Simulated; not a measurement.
Wanted: the native input for a run.

```
Task                : single point
Functional          : PBE
Potentials or basis : built-in PAW
Cutoff              : 420 eV (not typed: the program's choice for these potentials)
k mesh              : 7 × 7 × 7
Occupations         : fermi-dirac, width 0.05 eV
Spin                : no spin polarisation
```

SrCuO3:

```
CELL_PARAMETERS angstrom
3.83840 0.00000 0.00000
0.00000 3.83840 0.00000
0.00000 0.00000 3.83840
ATOMIC_POSITIONS crystal
Sr 0.49750 0.48717 0.49820
Cu 0.00352 0.99249 0.99286
O 0.99786 0.01320 0.49715
O 0.99774 0.49840 0.01184
O 0.50834 0.00010 0.99580
```

The cell comes from a database or a generator and needn't be the stable form of this composition.

The cell isn't the ideal one: atoms moved at random, drawn with an rms of 0.05 Å.

One way to write it, as run:

input.yaml

```yaml
crystal:
  lattice:
    - [3.8384010033, 0.0, 0.0]
    - [0.0, 3.8384010033, 0.0]
    - [0.0, 0.0, 3.8384010033]
  atoms:
    - { symbol: Sr, position: [0.497496, 0.487172, 0.498197] }
    - { symbol: Cu, position: [0.003522, -0.007512, -0.007141] }
    - { symbol: O, position: [-0.002136, 0.013197, 0.497153] }
    - { symbol: O, position: [-0.002259, 0.498402, 0.011841] }
    - { symbol: O, position: [0.508343, 9.6e-05, -0.004197] }
hamiltonian:
  xc: pbe
  pseudopotentials: { kind: paw }
kpoints:
  mp_grid: { grid: [7, 7, 7] }
scf:
  occupations: { method: fermi_dirac, width: 0.05 }
output:
  forces: true
  stress: true
  eigenvalues: true
  write_density: true
  write_potential: true
  elf: true
  volumetric_format: npy
```

Potentials or basis: built-in PAW.

Launch:

```console
$ dft run input.yaml --threads 2 --pin off --max-ram 5120MiB --backend cpu --events-out ev --progress --plain --runs-dir out
```

It gave:

```json
{
  "Pressure": "5.3 GPa",
  "Largest force": "0.407 eV/Å",
  "Band gap on the k mesh": "none (metal or under the smearing width)"
}
```

Caveat: the pressure holds a Pulay correction of +0.7 GPa for the finite cutoff; an odd number of electrons without spin polarisation forces a metal; a magnetic or distorted state may lie lower; the run has no spin polarisation; semilocal functionals often make such compounds metallic where correlation or magnetic order opens a gap, which also shifts bond lengths.

Wall time 26 s on 2 threads of Arm Neoverse V1, on a shared host, peak memory 0.54 GiB.
